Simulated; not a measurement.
# SiP: a trial structure relaxed, part 2 of 2

Aim: relax a trial structure of SiP and see where it ends.

DFT PBE+D3(BJ), scalar-relativistic, plane waves, PAW. Earlier steps stand in the parts before.

**4. Full relaxation**

The end of the coarse run is made exact in the group found at a tolerance of 0.06 Å and reduced to its primitive cell.

The input, input.yaml:

```yaml
crystal:
  lattice:
    - [3.6403255992, 0.0, 0.0]
    - [-1.8201627996, 3.152614447, 0.0]
    - [0.0, 0.0, 7.5776055987]
  atoms:
    - { symbol: Si, position: [0.6666666667, 0.3333333333, 0.5500904124] }
    - { symbol: Si, position: [0.3333333333, 0.6666666667, 0.4499095876] }
    - { symbol: P, position: [0.6666666667, 0.3333333333, 0.0731662544] }
    - { symbol: P, position: [0.3333333333, 0.6666666667, 0.9268337456] }
basis:
  ecutwfc: 420
kpoints:
  mp_grid: { grid: [12, 12, 6] }
hamiltonian:
  xc: pbe
  dispersion: d3bj
scf:
  occupations: { method: gaussian, width: 0.1 }
output:
  forces: true
  stress: true
  eigenvalues: true
  write_density: true
  write_potential: true
  elf: true
  volumetric_format: npy
relax:
  adjacent_minimum: "off"
  f_tol: 0.01
  max_steps: 80
  cell: { stress_tol: 0.05 }
```

Launch:

```console
> dft run input.yaml --threads 1 --pin off --max-ram 2560MiB --backend cpu --events-out ev --progress --plain --runs-dir out
```

Output:

```text
Warning: RAYON_NUM_THREADS=1 ignored (pool sized by the plan → 1); use --threads N
Engine: dft, x86_64-unknown-linux-gnu
Pseudopotentials: kind: paw
Pseudopotential: Si, paw, valence charge 4, recommended cutoff 420 eV (normal), Si.paw
Pseudopotential: P, paw, valence charge 5, recommended cutoff 420 eV (normal), P.paw
Functional definition: PBE
  parameter kappa = 0.804
  parameter beta = 0.06672455060314922
  exchange = pbe_x(kappa = kappa, mu = beta*pi^2/3)
  correlation = pbe_c(beta = beta)
Crystal: 4 atoms, lattice volume = 86.965 Å³
Basis set: ecut = 420 eV, 1681 PW (Γ), exchange–correlation on 50×50×108 points (8 copies of the dense FFT grid, shifted against one another)
Bands: 13, of which v1, the nominal top of the filled ones, is band 9 counted from 1 (8 counted from 0)
Symmetry: 12 space group operations
Space group: P-3m1 (ITA 164), of the structure as read, at distance tolerance 4.4e-5 Å
k-points: 100 of 864
Non-local potential: Si, projectors of the file, l = 0: 2, l = 1: 2, l = 2: 2
Non-local potential: P, projectors of the file, l = 0: 2, l = 1: 2, l = 2: 2
PAW form: soft (Blöchl's): semilocal exchange-correlation on the pseudo side does not see the compensation charge
PAW one-centre angular grid: Si, 110 points (default); XC on 64 Gauss nodes
PAW one-centre angular grid: P, 110 points (default); XC on 64 Gauss nodes
Initial density: superposition of atomic densities (neutral atoms: chi_scale 0, normalization atom), corrected by the library's trained network
Initial wavefunctions: pseudopotential atomic-orbital guess
Functional: x = pbe(κ = 0.804, μ = 0.2195149727645171), c = pbe(β = 0.06672455060314922)
SCF iter   1: F=—  HF=-2782.336878 eV  |F-HF|=—  |Δ(HF+E_count)|=         —  Δρ=3.19e-3  dr2=4.02e-2  ethr=1.77e-3  ⟨swp⟩=7.1  Hψ=9873  notcnv=0
preconditioner: auto → Kerker (q_TF=auto, 2.098 Å⁻¹)  [metal: Δε(μ)=0.020 eV  Ē_g=7.621 eV  σ=0.100 eV  W_gap=0.11  n_scr=10 (ndim 8)  ℏωp=16.9 eV  f_vac=0.000  D(μ)=1.21/eV (n_scr^D=2)]
SCF iter   2: F=—  HF=-2782.332722 eV  |F-HF|=—  |Δ(HF+E_count)|=   4.16e-3  Δρ=1.94e-3  dr2=1.75e-2  ethr=2.24e-4  ⟨swp⟩=1.4  Hψ=2247  notcnv=0
SCF iter   3: F=—  HF=-2782.329683 eV  |F-HF|=—  |Δ(HF+E_count)|=   3.04e-3  Δρ=4.55e-4  dr2=7.20e-4  ethr=9.73e-5  ⟨swp⟩=2.3  Hψ=1826  notcnv=0
SCF iter   4: F=—  HF=-2782.329583 eV  |F-HF|=—  |Δ(HF+E_count)|=   1.01e-4  Δρ=1.49e-4  dr2=4.63e-5  ethr=4.00e-6  ⟨swp⟩=2.4  Hψ=2053  notcnv=0
SCF iter   5: F=—  HF=-2782.329550 eV  |F-HF|=—  |Δ(HF+E_count)|=   3.26e-5  Δρ=3.31e-5  dr2=1.12e-6  ethr=2.57e-7  ⟨swp⟩=2.6  Hψ=2254  notcnv=0
SCF iter   6: F=-2782.329551 eV  HF=-2782.329551 eV  |F-HF|=4.54e-8  |Δ(HF+E_count)|=   1.17e-6  Δρ=5.46e-6  dr2=2.80e-8  ethr=5.56e-10  ⟨swp⟩=14.1  Hψ=12591  notcnv=0
SCF 1 converged in 6 iterations: F = -2782.329551 eV  dr2 = 2.80e-8
relax step   1: F+E_penalty+E_count = -2782.32955134 eV  Δ(F+E_penalty+E_count) = +0.000e0 eV  max|allowed force component| = 2.496e-1 eV/Å  Δτ_max = 0.0000 Å  P = -0.325 GPa  Ω = 86.965 Å³  (6 SCF iters, dr2 threshold 1.00e-7 eV, accepted)
Crystal: 4 atoms, lattice volume = 82.431 Å³
Basis set: ecut = 420 eV, 1561 PW (Γ), exchange–correlation on 50×50×108 points (8 copies of the dense FFT grid, shifted against one another)
Initial density: handed on by an earlier stage of this run
Initial wavefunctions: those handed on with the density
iter 1 solved again at ethr=2.19e-4 eV; its pass at ethr=3.10e-3 eV (dr2=3.95e-2 eV) is discarded
SCF iter   1: F=—  HF=-2782.351497 eV  |F-HF|=—  |Δ(HF+E_count)|=         —  Δρ=3.82e-3  dr2=3.80e-2  ethr=2.19e-4  ⟨swp⟩=2.0  Hψ=10851  notcnv=0
preconditioner: auto → Kerker (q_TF=auto, 2.117 Å⁻¹)  [metal: Δε(μ)=0.009 eV  Ē_g=7.660 eV  σ=0.100 eV  W_gap=0.05  n_scr=10 (ndim 8)  ℏωp=17.4 eV  f_vac=0.000  D(μ)=1.41/eV (n_scr^D=4)]
SCF iter   2: F=—  HF=-2782.345831 eV  |F-HF|=—  |Δ(HF+E_count)|=   5.67e-3  Δρ=2.01e-3  dr2=1.23e-2  ethr=2.11e-4  ⟨swp⟩=1.1  Hψ=1323  notcnv=0
SCF iter   3: F=—  HF=-2782.343175 eV  |F-HF|=—  |Δ(HF+E_count)|=   2.66e-3  Δρ=3.67e-4  dr2=4.51e-4  ethr=6.82e-5  ⟨swp⟩=2.3  Hψ=1798  notcnv=0
SCF iter   4: F=—  HF=-2782.343097 eV  |F-HF|=—  |Δ(HF+E_count)|=   7.72e-5  Δρ=1.15e-4  dr2=2.41e-5  ethr=2.50e-6  ⟨swp⟩=2.4  Hψ=2043  notcnv=0
SCF iter   5: F=—  HF=-2782.343078 eV  |F-HF|=—  |Δ(HF+E_count)|=   1.94e-5  Δρ=2.24e-5  dr2=6.12e-7  ethr=1.34e-7  ⟨swp⟩=2.3  Hψ=2100  notcnv=0
SCF iter   6: F=-2782.343079 eV  HF=-2782.343079 eV  |F-HF|=2.38e-8  |Δ(HF+E_count)|=   5.34e-7  Δρ=5.62e-6  dr2=3.29e-8  ethr=2.22e-9  ⟨swp⟩=13.8  Hψ=12093  notcnv=0
WARN: dispersion: an atom stands within reach of a switch of its C6 between two reference coordination numbers of its element: through that C6 alone, e_disp changes by 0.025 eV or more while the distances to its neighbours run over a stretch of 0.05 Å that contains this geometry (sites counted from 0 in the run's list of atoms or, in a supercell that it derives, in that cell's: here a list of 4) — site 0 (Si): coordination number 3.417 (about 3.31 to 3.52 with every neighbour 0.05 Å farther or nearer), switch near 3.404 between the references 3.868 (weight 0.52) and 2.941 (weight 0.48), e_disp changing by some 0.03 eV; site 1 (Si): coordination number 3.417 (about 3.31 to 3.52 with every neighbour 0.05 Å farther or nearer), switch near 3.404 between the references 3.868 (weight 0.52) and 2.941 (weight 0.48), e_disp changing by some 0.03 eV; some 0.05 eV in sum. This is how the published method behaves, and the energy and the forces stay consistent. Where you compare this geometry's total energy with another's, compare their components.e_disp too, and, where the geometries are yours to choose, keep both on one side of the switch, which a site's coordination number tells: a relaxation that ends in reach of it can search the other side under relax.adjacent_minimum: search, except where no move that the cell, the constraints and the symmetry allow carries the atom there
SCF 2 converged in 6 iterations: F = -2782.343079 eV  dr2 = 3.29e-8
relax step   2: F+E_penalty+E_count = -2782.34307863 eV  Δ(F+E_penalty+E_count) = -1.353e-2 eV  max|allowed force component| = 1.939e-1 eV/Å  Δτ_max = 0.0448 Å  P = +1.300 GPa  Ω = 82.431 Å³  energy of the carried Pulay correction = +5.272e-4 eV  (6 SCF iters, dr2 threshold 4.00e-7 eV, accepted)
Crystal: 4 atoms, lattice volume = 83.912 Å³
Basis set: ecut = 420 eV, 1609 PW (Γ), exchange–correlation on 50×50×108 points (8 copies of the dense FFT grid, shifted against one another)
iter 1 solved again at ethr=2.74e-5 eV; its pass at ethr=3.10e-3 eV (dr2=4.93e-3 eV) is discarded
SCF iter   1: F=—  HF=-2782.350491 eV  |F-HF|=—  |Δ(HF+E_count)|=         —  Δρ=1.21e-3  dr2=5.01e-3  ethr=2.74e-5  ⟨swp⟩=2.0  Hψ=9745  notcnv=0
preconditioner: auto → Kerker (q_TF=auto, 2.111 Å⁻¹)  [metal: Δε(μ)=0.032 eV  Ē_g=7.602 eV  σ=0.100 eV  W_gap=0.17  n_scr=10 (ndim 8)  ℏωp=17.2 eV  f_vac=0.000  D(μ)=1.17/eV (n_scr^D=2)]
SCF iter   2: F=—  HF=-2782.349769 eV  |F-HF|=—  |Δ(HF+E_count)|=   7.22e-4  Δρ=7.00e-4  dr2=1.98e-3  ethr=2.74e-5  ⟨swp⟩=1.0  Hψ=1303  notcnv=0
SCF iter   3: F=—  HF=-2782.349378 eV  |F-HF|=—  |Δ(HF+E_count)|=   3.91e-4  Δρ=1.76e-4  dr2=4.34e-5  ethr=1.10e-5  ⟨swp⟩=2.5  Hψ=1884  notcnv=0
SCF iter   4: F=—  HF=-2782.349354 eV  |F-HF|=—  |Δ(HF+E_count)|=   2.41e-5  Δρ=5.62e-5  dr2=1.56e-5  ethr=2.41e-7  ⟨swp⟩=2.1  Hψ=2145  notcnv=0
SCF iter   5: F=—  HF=-2782.349352 eV  |F-HF|=—  |Δ(HF+E_count)|=   1.80e-6  Δρ=2.14e-5  dr2=8.00e-7  ethr=8.67e-8  ⟨swp⟩=2.5  Hψ=1930  notcnv=0
SCF iter   6: F=-2782.349352 eV  HF=-2782.349352 eV  |F-HF|=1.05e-8  |Δ(HF+E_count)|=   1.18e-8  Δρ=3.02e-6  dr2=1.06e-8  ethr=2.22e-9  ⟨swp⟩=12.6  Hψ=11809  notcnv=0
SCF 3 converged in 6 iterations: F = -2782.349352 eV  dr2 = 1.06e-8
relax step   3: F+E_penalty+E_count = -2782.34935205 eV  Δ(F+E_penalty+E_count) = -6.273e-3 eV  max|allowed force component| = 1.166e-1 eV/Å  Δτ_max = 0.0132 Å  P = +0.472 GPa  Ω = 83.912 Å³  energy of the carried Pulay correction = +3.519e-4 eV  (6 SCF iters, dr2 threshold 4.00e-7 eV, accepted)
[... 10 lines left out ...]
relax step   4: F+E_penalty+E_count = -2782.35155029 eV  Δ(F+E_penalty+E_count) = -2.198e-3 eV  max|allowed force component| = 5.099e-2 eV/Å  Δτ_max = 0.0098 Å  P = +0.383 GPa  Ω = 83.515 Å³  energy of the carried Pulay correction = +3.986e-4 eV  (4 SCF iters, dr2 threshold 4.00e-7 eV, accepted)
[... 10 lines left out ...]
relax step   5: F+E_penalty+E_count = -2782.35210418 eV  Δ(F+E_penalty+E_count) = -5.539e-4 eV  max|allowed force component| = 8.918e-3 eV/Å  Δτ_max = 0.0023 Å  P = +0.026 GPa  Ω = 83.792 Å³  energy of the carried Pulay correction = +3.660e-4 eV  (5 SCF iters, dr2 threshold 4.00e-7 eV, accepted)
Basis set: ecut = 420 eV, 1609 PW (Γ), exchange–correlation on 50×50×100 points (8 copies of the dense FFT grid, shifted against one another)
Initial wavefunctions: pseudopotential atomic-orbital guess (no wavefunctions were taken with the density)
iter 1 solved again at ethr=1.63e-7 eV; its pass at ethr=3.10e-3 eV (dr2=2.93e-5 eV) is discarded
SCF iter   1: F=—  HF=-2782.351901 eV  |F-HF|=—  |Δ(HF+E_count)|=         —  Δρ=2.19e-5  dr2=4.55e-8  ethr=1.63e-7  ⟨swp⟩=4.3  Hψ=14312  notcnv=0
preconditioner: auto → Kerker (q_TF=auto, 2.111 Å⁻¹)  [metal: Δε(μ)=0.059 eV  Ē_g=7.588 eV  σ=0.100 eV  W_gap=0.30  n_scr=10 (ndim 8)  ℏωp=17.2 eV  f_vac=0.000  D(μ)=1.23/eV (n_scr^D=2)]
SCF iter   2: F=—  HF=-2782.351877 eV  |F-HF|=—  |Δ(HF+E_count)|=   2.36e-5  Δρ=1.17e-5  dr2=1.57e-8  ethr=2.53e-10  ⟨swp⟩=3.1  Hψ=2701  notcnv=0
SCF iter   3: F=—  HF=-2782.351877 eV  |F-HF|=—  |Δ(HF+E_count)|=   2.25e-7  Δρ=8.85e-7  dr2=1.28e-9  ethr=8.74e-11  ⟨swp⟩=2.0  Hψ=2211  notcnv=0
SCF iter   4: F=—  HF=-2782.351877 eV  |F-HF|=—  |Δ(HF+E_count)|=  4.01e-10  Δρ=5.35e-7  dr2=4.90e-10  ethr=7.10e-12  ⟨swp⟩=2.1  Hψ=1804  notcnv=0
SCF iter   5: F=-2782.351877 eV  HF=-2782.351877 eV  |F-HF|=9.09e-12  |Δ(HF+E_count)|=  3.13e-10  Δρ=8.92e-8  dr2=1.64e-11  ethr=1.00e-12  ⟨swp⟩=7.1  Hψ=9233  notcnv=0
WARN: dispersion: an atom stands within reach of a switch of its C6 between two reference coordination numbers of its element: through that C6 alone, e_disp changes by 0.025 eV or more while the distances to its neighbours run over a stretch of 0.05 Å that contains this geometry (sites counted from 0 in the run's list of atoms or, in a supercell that it derives, in that cell's: here a list of 4) — site 0 (Si): coordination number 3.374 (about 3.27 to 3.48 with every neighbour 0.05 Å farther or nearer), switch near 3.404 between the references 2.941 (weight 0.56) and 3.868 (weight 0.44), e_disp changing by some 0.03 eV; site 1 (Si): coordination number 3.374 (about 3.27 to 3.48 with every neighbour 0.05 Å farther or nearer), switch near 3.404 between the references 2.941 (weight 0.56) and 3.868 (weight 0.44), e_disp changing by some 0.03 eV; some 0.05 eV in sum. This is how the published method behaves, and the energy and the forces stay consistent. Where you compare this geometry's total energy with another's, compare their components.e_disp too, and, where the geometries are yours to choose, keep both on one side of the switch, which a site's coordination number tells: a relaxation that ends in reach of it can search the other side under relax.adjacent_minimum: search, except where no move that the cell, the constraints and the symmetry allow carries the atom there
SCF 6 converged in 5 iterations: F = -2782.351877 eV  dr2 = 1.64e-11
relax step   6: F+E_penalty+E_count = -2782.35187743 eV  Δ(F+E_penalty+E_count) = +2.268e-4 eV  max|allowed force component| = 8.946e-3 eV/Å  Δτ_max = 0.0000 Å  P = +0.020 GPa  Ω = 83.792 Å³  stress off target by 2.59e-2 GPa  SCF on the basis re-selected at this cell (its energy is not comparable with the rows above)  (5 SCF iters)
basis re-selected at this cell: Δ(F+E_penalty+E_count) = +2.268e-4 eV, ΔP = -0.006 GPa vs the last step (what re-selecting the basis moved, of the pressure what is left beyond the Pulay correction that the steps carried, after the strain that the cell walked since its last selection, with what the two solves' SCF thresholds leave and, on support functions, any second-order correction that the steps lacked; it is no measure of the basis error at this ecutwfc). The dense FFT grid was sized anew with the basis: this SCF ran on 25×25×50 points, the steps before it on 25×25×54, so part of this shift can come from that change (see relax.cell in the input reference). This SCF's stress stands 2.59e-2 GPa from its target on what of the cell is left free (relax.cell.stress_tol is 5.00e-2 GPa) and its largest allowed force component is 8.95e-3 eV/Å (relax.f_tol is 1.00e-2 eV/Å): within both
SCF converged after 5 iterations
Free energy (F): -2782.351877 eV
Harris-Foulkes:  -2782.351877 eV  (|F-HF|=9.09e-12)
Internal energy: -2782.345708 eV  (E = F + TS)
E sigma→0 (E₀):  -2782.348793 eV
Entropy (-TS):   -0.006169 eV (-1.542 meV/atom)
Fermi energy:    6.224635 eV
--- Per-component energies (eV) ---
  E_band       = 8.905905
  E_kinetic    = 214.647082
  E_local      = -200.393198  (includes V_loc(G=0)·N_el)
  E_nonlocal   = 120.865705
  E_hartree    = 52.140580
  E_xc         = -230.328452
  E_vxc        = -210.942449  (∫ρ·V_xc dr)
  E_paw        = -2163.742142  (= ΣΔE_a)
  E_vpaw       = -19.552416  (= ΣTr[D̂ρ^β])
  E_aug_tail   = 0.000020  (compensation charges beyond the density's cutoff)
  E_ewald      = -574.142763
  E_disp       = -1.392542  (pairwise vdW)
  E_smearing   = -0.006169  (= −TS)
  E_closure    = -0.000000  (closes the sum)
  Σ components = -2782.351877   (vs F -2782.351877, Δ=0.00e0)
--- Forces (eV/Å), atoms counted from 1 ---
  atom   1  Si     0.00000000     0.00000000     0.00894608
  atom   2  Si    -0.00000000    -0.00000000    -0.00894608
  atom   3  P     -0.00000000    -0.00000000     0.00652065
  atom   4  P      0.00000000     0.00000000    -0.00652065
  max |Σ_I F_I| component: 8.33e-17 eV/Å
--- Stress (GPa, compression-positive) ---
        0.025947      -0.000000      -0.000000
       -0.000000       0.025947       0.000000
       -0.000000       0.000000       0.008302
  P = ⅓ Tr σ = 0.0201 GPa (0.201 kbar)
--- Band table (eV; the first three rows and the last of 100) ---
  k-point 0: bands = ["-8.0821", "-5.0775", "-1.6767", "3.3373", "3.5907", "3.5907", "5.0001", "6.0441", "6.0441", "6.4659", "7.5983", "7.5983", "9.8198"]
  k-point 1: bands = ["-8.0743", "-5.1328", "-1.4991", "2.8134", "3.5948", "3.5948", "5.2825", "6.0230", "6.0230", "6.6646", "7.6151", "7.6151", "9.6653"]
  k-point 2: bands = ["-8.0582", "-5.2362", "-1.0866", "1.9849", "3.6031", "3.6031", "5.5304", "5.9818", "5.9818", "7.0560", "7.6478", "7.6478", "9.8019"]
  k-point 99: bands = ["-4.7324", "-4.7324", "-1.4624", "-1.4624", "0.1802", "1.7488", "3.2722", "3.2722", "5.4212", "5.4212", "7.5942", "9.2185", "10.4791"]
--- Relaxed structure (5 steps of the walk, 5 accepted, 1 SCFs on fresh bases) ---
  F+E_penalty+E_count = -2782.35187743 eV   max|allowed force component| = 8.946e-3 eV/Å   (the final SCF, on the basis selected at the relaxed cell)
  cell:  # Å, volume = 83.7917 Å³
    - [3.6468931062254617, -8.307920319891684e-34, -1.0278793972996674e-17]
    - [-1.8234465531127309, 3.158302074877591, 5.1393969864983364e-18]
    - [-2.139606599316615e-17, 7.027219286392356e-33, 7.274856905126764]
  atoms:
    - { symbol: Si, position: [0.6666666666666666, 0.3333333333333333, 0.5550351335305519] }
    - { symbol: Si, position: [0.3333333333333333, 0.6666666666666666, 0.4449648664694481] }
    - { symbol: P, position: [0.6666666666666666, 0.3333333333333333, 0.07714921958565632] }
    - { symbol: P, position: [0.3333333333333333, 0.6666666666666666, 0.9228507804143437] }
```

Run time: 42 s. Hardware: 1 thread of Intel Xeon at 2.70GHz, shared host; peak memory 0.45 GiB.

Step by step:

```csv
step,energy from step 1 (eV/cell),largest force component (eV/Å),pressure (GPa),volume (Å³)
1,0.0000,0.2496,-0.33,86.96
2,-0.0135,0.1939,1.30,82.43
3,-0.0198,0.1166,0.47,83.91
4,-0.0220,0.0510,0.38,83.51
5,-0.0226,0.0089,0.03,83.79
6,-0.0223,0.0089,0.02,83.79
```

Step 1 is the start. Step 6 repeats the geometry before it on a plane-wave basis chosen anew for that cell, so its energy need not be comparable with the rows above.

|  | before | after | change |
| --- | --- | --- | --- |
| a (Å) | 3.640 | 3.647 | +0.2 % |
| b (Å) | 3.640 | 3.647 | +0.2 % |
| c (Å) | 7.578 | 7.275 | -4.0 % |
| volume (Å³/atom) | 21.74 | 20.95 | -3.6 % |
| shortest distance (Å) | 2.235 | 2.253 | +0.8 % |
| space group (0.01 Å) | P-3m1 | P-3m1 | same |

The run keeps the 12 symmetry operations of the start, so it could not have lowered the symmetry.

Density in a lattice plane of the grid's cell (edges 3.65 and 7.27 Å, at 0.333 of the third edge), which holds Si and P.

Ten even steps from ' ' (0.05 e/Å³) to '@' (0.69 e/Å³):
```
----====--====++++++====
::------::::::........::
..::::::....          ..
  ......                
                        
          ....::::::....
..      ..::--======--::
::......::====--..::====
==::::::==**++..  ..++**
==------==****--::--****
==------========--======
::::::::::::::::::::::::
..............      ....
                        
            ..::::::..  
          ::==**##**==::
..      ..==%%@@@@@@%%==
::..  ..::**@@==..==@@**
--::..::--##@@==..==@@##
==------==**%%%%##%%%%**
```
Columns run along the first of these edges and rows up along the second, over one cell in 12 and 20 even steps from the bottom left corner. Atoms in the plane (fractional): Si at (0.67, 0.56), P at (0.67, 0.08).

ELF in the same plane.

Ten even steps from ' ' (0.01) to '@' (0.93):
```
************************
++**##**++==----------==
++**##**++::..........::
::==++==::..............
............::======::..
::..  ..::==##%%%%%%##==
++::..::++##%%######%%##
##==--==##%%**==++==**%%
%%**==**%%%%**--==--**%%
%%**++**%%%%##--..--##%%
%%##**##%%%%##==--==##%%
##******##**++==----++**
++++++++++==::......::==
::------::..............
..........::==**##**==::
::      --**%%@@@@@@@@**
++..  ..++%%@@%%##%%@@%%
++::..::++%%##..  ..##%%
**==--==**%%**..  ..##%%
**++++++**##%%**--**%%##
```
Columns run along the first of these edges and rows up along the second, over one cell in 12 and 20 even steps from the bottom left corner. Atoms in the plane (fractional): Si at (0.67, 0.56), P at (0.67, 0.08).

Both are smooth fields of the valence electrons: close to the nuclei they are not physical.

Outside the cores ELF peaks at 0.94 on the Si–Si line, 1.1 Å from Si; 0.93 beside P, off the lines to its neighbours, 0.8 Å from P; 0.87 on the P–P line, 0.8 Å from P.

**5. What came out**

What follows sums up all 2 parts. Changes of volume or cell count from the first structure of part 1.

| quantity | value |
| --- | --- |
| symmetry at the end (tolerance 0.05 Å) | space group P-3m1 (No. 164) |
| conventional cell | a = 3.647 Å, b = 3.647 Å, c = 7.275 Å, α = 90.00°, β = 90.00°, γ = 120.00° |
| volume | 20.95 Å³/atom |
| energy over the elements, black P | +0.49 eV/atom |
| gap on the mesh | none (metal) |

The space group P-3m1 (No. 164) is kept, and the volume per atom shrinks by 9.9 % from the first guess. With a positive formation energy it can't be a ground state. No finished test with a distortion of lower symmetry is shown, so the end may be a saddle point. Near these geometries the D3 coefficients change with coordination, as the log warns; steps in energy, slope or pressure can stem from that.
